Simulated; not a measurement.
# Li: stress in a strained cell, part 2 of 2

Li is deformed so: equal xx and yy strain of -2 %. What stress and forces result, by LAPW, PAW and all-electron datasets made for the crystal?

DFT LDA; a database cell (COD). «Crystal datasets» are all-electron PAW datasets made for this crystal. The steps go on from the part before.

### 5 All-electron PAW on datasets made for the crystal

The input, input.yaml:

```yaml
crystal:
  lattice:
    - [1.5194889864, 0.8772773753, 7.5883]
    - [-1.5194889864, 0.8772773753, 7.5883]
    - [0.0, -1.7545547507, 7.5883]
  atoms:
    - { symbol: Li, position: [0.0, 0.0, 0.0] }
    - { symbol: Li, position: [0.222, 0.222, 0.222] }
    - { symbol: Li, position: [0.778, 0.778, 0.778] }
kpoints:
  mp_grid: { grid: [12, 12, 12] }
scf:
  occupations: { method: fermi_dirac, width: 0.08 }
hamiltonian:
  xc: lda
  pseudopotentials: { kind: all_electron, datasets: crystal }
output:
  forces: true
  stress: true
  eigenvalues: true
  efg: { contact_densities: true }
```

Started as:

```bash
dft run input.yaml --threads 1 --pin off --max-ram 4096MiB --backend cpu --events-out ev --progress --plain --runs-dir out
```

Output:

```text
basis.fft_grid_basis auto: the FFT boxes are laid along the combinations [[1, 0, -1], [0, 1, -1], [0, 0, 1]] of the cell's own vectors, 3.039, 3.039 and 7.789 Å long. The dense box has 15×15×27 points. Along the cell's own vectors, as sized, it would have 27×27×27, 3.24 times as many. Of the 12 symmetry operations that the crystal satisfies within crystal.symmetry.tolerance (time reversal apart; of a slab, those that keep its plane) the dense box along the cell's own vectors carries 12, and the one as laid loses 8 of those. basis.fft_grid_basis: typed keeps the cell's own vectors: state it where this run's energies or levels are differenced outside the engine with another run's, or held beside a run that keeps those vectors.
hamiltonian.pseudopotentials.datasets: crystal makes datasets for this crystal and solves the spheres of its atoms anew in each pass: cutoff 100.0 eV, the density's 400.0 eV; for an error of 0.50 meV an atom under PBE, 1.5 meV for the cell; an energy difference from a run of another recipe may be off by several times the error for the cell, under r2SCAN by more, where some 0.1 meV an atom stays at smaller errors; Li in spheres of 1.376 Å, 1 of its electrons in bands
Engine: dft
Pseudopotentials: kind: all_electron
Pseudopotential: Li, paw, valence charge 1, recommended cutoff 100 eV (normal), Koelling and Harmon's equation, gaussian nucleus
Functional definition: SPW92
  exchange = slater_x
  correlation = pw_c
Crystal: 3 atoms, lattice volume = 60.692 Å³
Basis set: ecut = 100 eV, 145 PW (Γ), FFT grids on a1−a3, a2−a3, a3
Bands: 6, of which v1, the nominal top of the filled ones, is band 2 counted from 1 (1 counted from 0)
Symmetry: 12 space group operations
Space group: R-3m (ITA 166), of the structure as read, at distance tolerance 3.9e-5 Å
k-points: 189 of 1728
Non-local potential: Li, projectors of the file, l = 0: 1, l = 1: 1
PAW form: soft (Blöchl's): semilocal exchange-correlation on the pseudo side does not see the compensation charge
PAW one-centre angular grid: Li, 110 points (default); XC on its mesh's 2121 points in the sphere
Initial density: superposition of atomic densities (neutral atoms: chi_scale 0, normalization atom)
Initial wavefunctions: pseudopotential atomic-orbital guess
Functional: x = slater, c = lda
iter 1 solved again at ethr=1.41e-4 eV; its pass at ethr=1.00e-1 eV (dr2=4.24e-3 eV) is discarded
SCF iter   1: F=—  HF=-604.948302 eV  |F-HF|=—  |Δ(HF+E_count)|=         —  Δρ=2.31e-3  dr2=4.36e-3  ethr=1.41e-4  ⟨swp⟩=5.7  Hψ=9013  notcnv=0
preconditioner: auto → none  [metal: Δε(μ)=0.018 eV  Ē_g=5.354 eV  σ=0.080 eV  W_gap=0.06  n_scr=2 (ndim 8)  ℏωp=8.3 eV  f_vac=0.000  D(μ)=1.45/eV (n_scr^D=4)  sad-step TF]
SCF iter   2: F=—  HF=-604.945347 eV  |F-HF|=—  |Δ(HF+E_count)|=   2.96e-3  Δρ=1.63e-3  dr2=2.13e-3  ethr=1.41e-4  ⟨swp⟩=2.8  Hψ=2008  notcnv=0
iter 3 solved again at ethr=6.82e-6 eV; its pass at ethr=7.11e-5 eV (dr2=2.05e-4 eV) is discarded
SCF iter   3: F=—  HF=-604.947375 eV  |F-HF|=—  |Δ(HF+E_count)|=   2.03e-3  Δρ=3.39e-4  dr2=2.05e-4  ethr=6.82e-6  ⟨swp⟩=2.0  Hψ=5128  notcnv=0  defer=1
SCF iter   4: F=—  HF=-604.947591 eV  |F-HF|=—  |Δ(HF+E_count)|=   2.16e-4  Δρ=4.30e-4  dr2=1.38e-3  ethr=6.82e-6  ⟨swp⟩=2.4  Hψ=1624  notcnv=0  recentre
SCF iter   5: F=—  HF=-604.947396 eV  |F-HF|=—  |Δ(HF+E_count)|=   1.95e-4  Δρ=1.50e-4  dr2=6.39e-5  ethr=6.82e-6  ⟨swp⟩=2.3  Hψ=1606  notcnv=0
SCF iter   6: F=-604.947398 eV  HF=-604.947398 eV  |F-HF|=5.96e-9  |Δ(HF+E_count)|=   2.33e-6  Δρ=2.84e-6  dr2=1.51e-8  ethr=2.13e-6  ⟨swp⟩=2.0  Hψ=1543  notcnv=0
22 of the run's printed levels, from 1.02 eV on, may lie off, as they stand: their residual norms reach 0.0014 eV (residual_norms_ev in the JSON report holds each one's)
SCF 1 converged in 6 iterations: F = -604.947399 eV  dr2 = 1.51e-8
  Residual-converged pass: ⟨swp⟩=3.8  Hψ=2143  notcnv=0  max |occ|·‖R‖ = 6.5e-6 eV (tolerance 6.5e-6 eV)  dr2=1.29e-8  dr2_onsite=1.38e-8  max |Δocc| = 1.8e-7
SCF converged after 6 iterations
Free energy (F): -604.947399 eV
Harris-Foulkes:  -604.947399 eV  (|F-HF|=5.96e-9)
Internal energy: -604.916495 eV  (E = F + TS)
E sigma→0 (E₀):  -604.931947 eV
Entropy (-TS):   -0.030904 eV (-10.301 meV/atom)
Past the cutoff: the bands carry plane waves up to 1.75 times it, of which those up to 1.5 times it add -0.000061 eV an atom, each by itself; the spheres take 0.000055 eV an atom off the energy for waves past 1.75 times it
By the cutoff:   a pressure is off by up to 0.005 GPa (1.2 times the spheres' own share and the shells' term, over an atom's volume, and 0.004 GPa: a bound that held against runs at twice the plane waves)
Past the cutoffs: a stress includes 0.0001 GPa for waves and charges beyond them, in addition to the slope of what the spheres take
In the spheres:  the bands' charges fall short by 2.0e-8 e at most (sound up to 1e-3)
Fermi energy:    0.776527 eV
--- Per-component energies (eV) ---
  The terms above E_closure are by the made datasets' own strengths, without shells solved beside the bands.
--- Forces (eV/Å), atoms counted from 1 ---
  atom   1  Li     0.00000000    -0.00000000    -0.00000000
  atom   2  Li     0.00000000    -0.00000000     0.00882421
  atom   3  Li     0.00000000     0.00000000    -0.00882421
  max |Σ_I F_I| component: 1.73e-18 eV/Å
--- Stress (GPa, compression-positive) ---
       -0.642976      -0.000000      -0.000000
       -0.000000      -0.642976       0.000000
       -0.000000       0.000000      -1.289675
  P = ⅓ Tr σ = -0.8585 GPa (-8.585 kbar)
--- PAW observables at the nuclei: V_zz in 10²¹ V/m², potentials from the cell's mean, atoms counted from 1 ---
  atom   1  Li V_zz =    -0.004413   η = 0.0000   by run symmetry: allowed
            electrostatic potential = -159.707698 V   contact ρ = 91.665549 e/Å³
  atom   2  Li V_zz =    -0.003227   η = 0.0000   by run symmetry: allowed
            electrostatic potential = -159.718254 V   contact ρ = 91.667486 e/Å³
  atom   3  Li V_zz =    -0.003227   η = 0.0000   by run symmetry: allowed
            electrostatic potential = -159.718254 V   contact ρ = 91.667486 e/Å³
--- Band table (eV; the first three rows and the last of 189) ---
  k-point 0: bands = ["-2.7091", "-0.8317", "-0.8309", "6.2306"]
  k-point 1: bands = ["-2.5976", "-0.8121", "-0.6103", "6.0826"]
  k-point 2: bands = ["-2.2627", "-0.5600", "-0.1472", "6.0167"]
  k-point 188: bands = ["-2.2351", "-2.2309", "0.6736", "3.5974"]
```

Wall time 2.7 s (1 thread of Intel Xeon 6975P-C (Granite Rapids), shared host); peak memory 0.34 GiB.

Result: pressure -0.86 GPa; largest force 0.009 eV/Å.

### 6 Side by side

Stress (GPa, compression positive):

| method | xx | yy | zz | yz | xz | xy |
| --- | --- | --- | --- | --- | --- | --- |
| LAPW | -0.64 | -0.64 | -1.29 | 0.00 | 0.00 | 0.00 |
| PAW | -0.65 | -0.65 | -1.30 | 0.00 | 0.00 | 0.00 |
| crystal datasets | -0.64 | -0.64 | -1.29 | 0.00 | 0.00 | 0.00 |

Forces (eV/Å):

| atom | LAPW x | LAPW y | LAPW z | PAW x | PAW y | PAW z | crystal datasets x | crystal datasets y | crystal datasets z |
| --- | --- | --- | --- | --- | --- | --- | --- | --- | --- |
| Li1 | 0.000 | 0.000 | 0.000 | 0.000 | 0.000 | 0.000 | 0.000 | 0.000 | 0.000 |
| Li2 | 0.000 | 0.000 | 0.009 | 0.000 | 0.000 | 0.009 | 0.000 | 0.000 | 0.009 |
| Li3 | 0.000 | 0.000 | -0.009 | 0.000 | 0.000 | -0.009 | 0.000 | 0.000 | -0.009 |

| method | pressure (GPa) | largest force (eV/Å) | Vzz Li1 (10²¹ V/m²) | Vzz Li2 (10²¹ V/m²) | SCF cycles, by the record's count |
| --- | --- | --- | --- | --- | --- |
| LAPW | -0.85 | 0.009 | – | – | 6 |
| PAW | -0.87 | 0.009 | -0.01 | 0.00 | 6 |
| crystal datasets | -0.86 | 0.009 | 0.00 | 0.00 | 6 |

### 7 Summary of results

What follows sums up all 2 parts.

```
                                 quantity                                              value
                                 pressure  LAPW -0.85, PAW -0.87, crystal datasets -0.86 GPa
largest shear or deviatoric stress (LAPW)                                           0.43 GPa
```

In words: The largest part of the stress beyond the pressure is 0.43 GPa in size, in the zz component; the atoms are carried along and not relaxed. No run of the undeformed cell stands beside it, so pressure and stress hold what the given cell had before the change, as far as its symmetry allows. PAW: stress within 0.02 GPa of LAPW. Crystal datasets: stress within 0.01 GPa of LAPW.
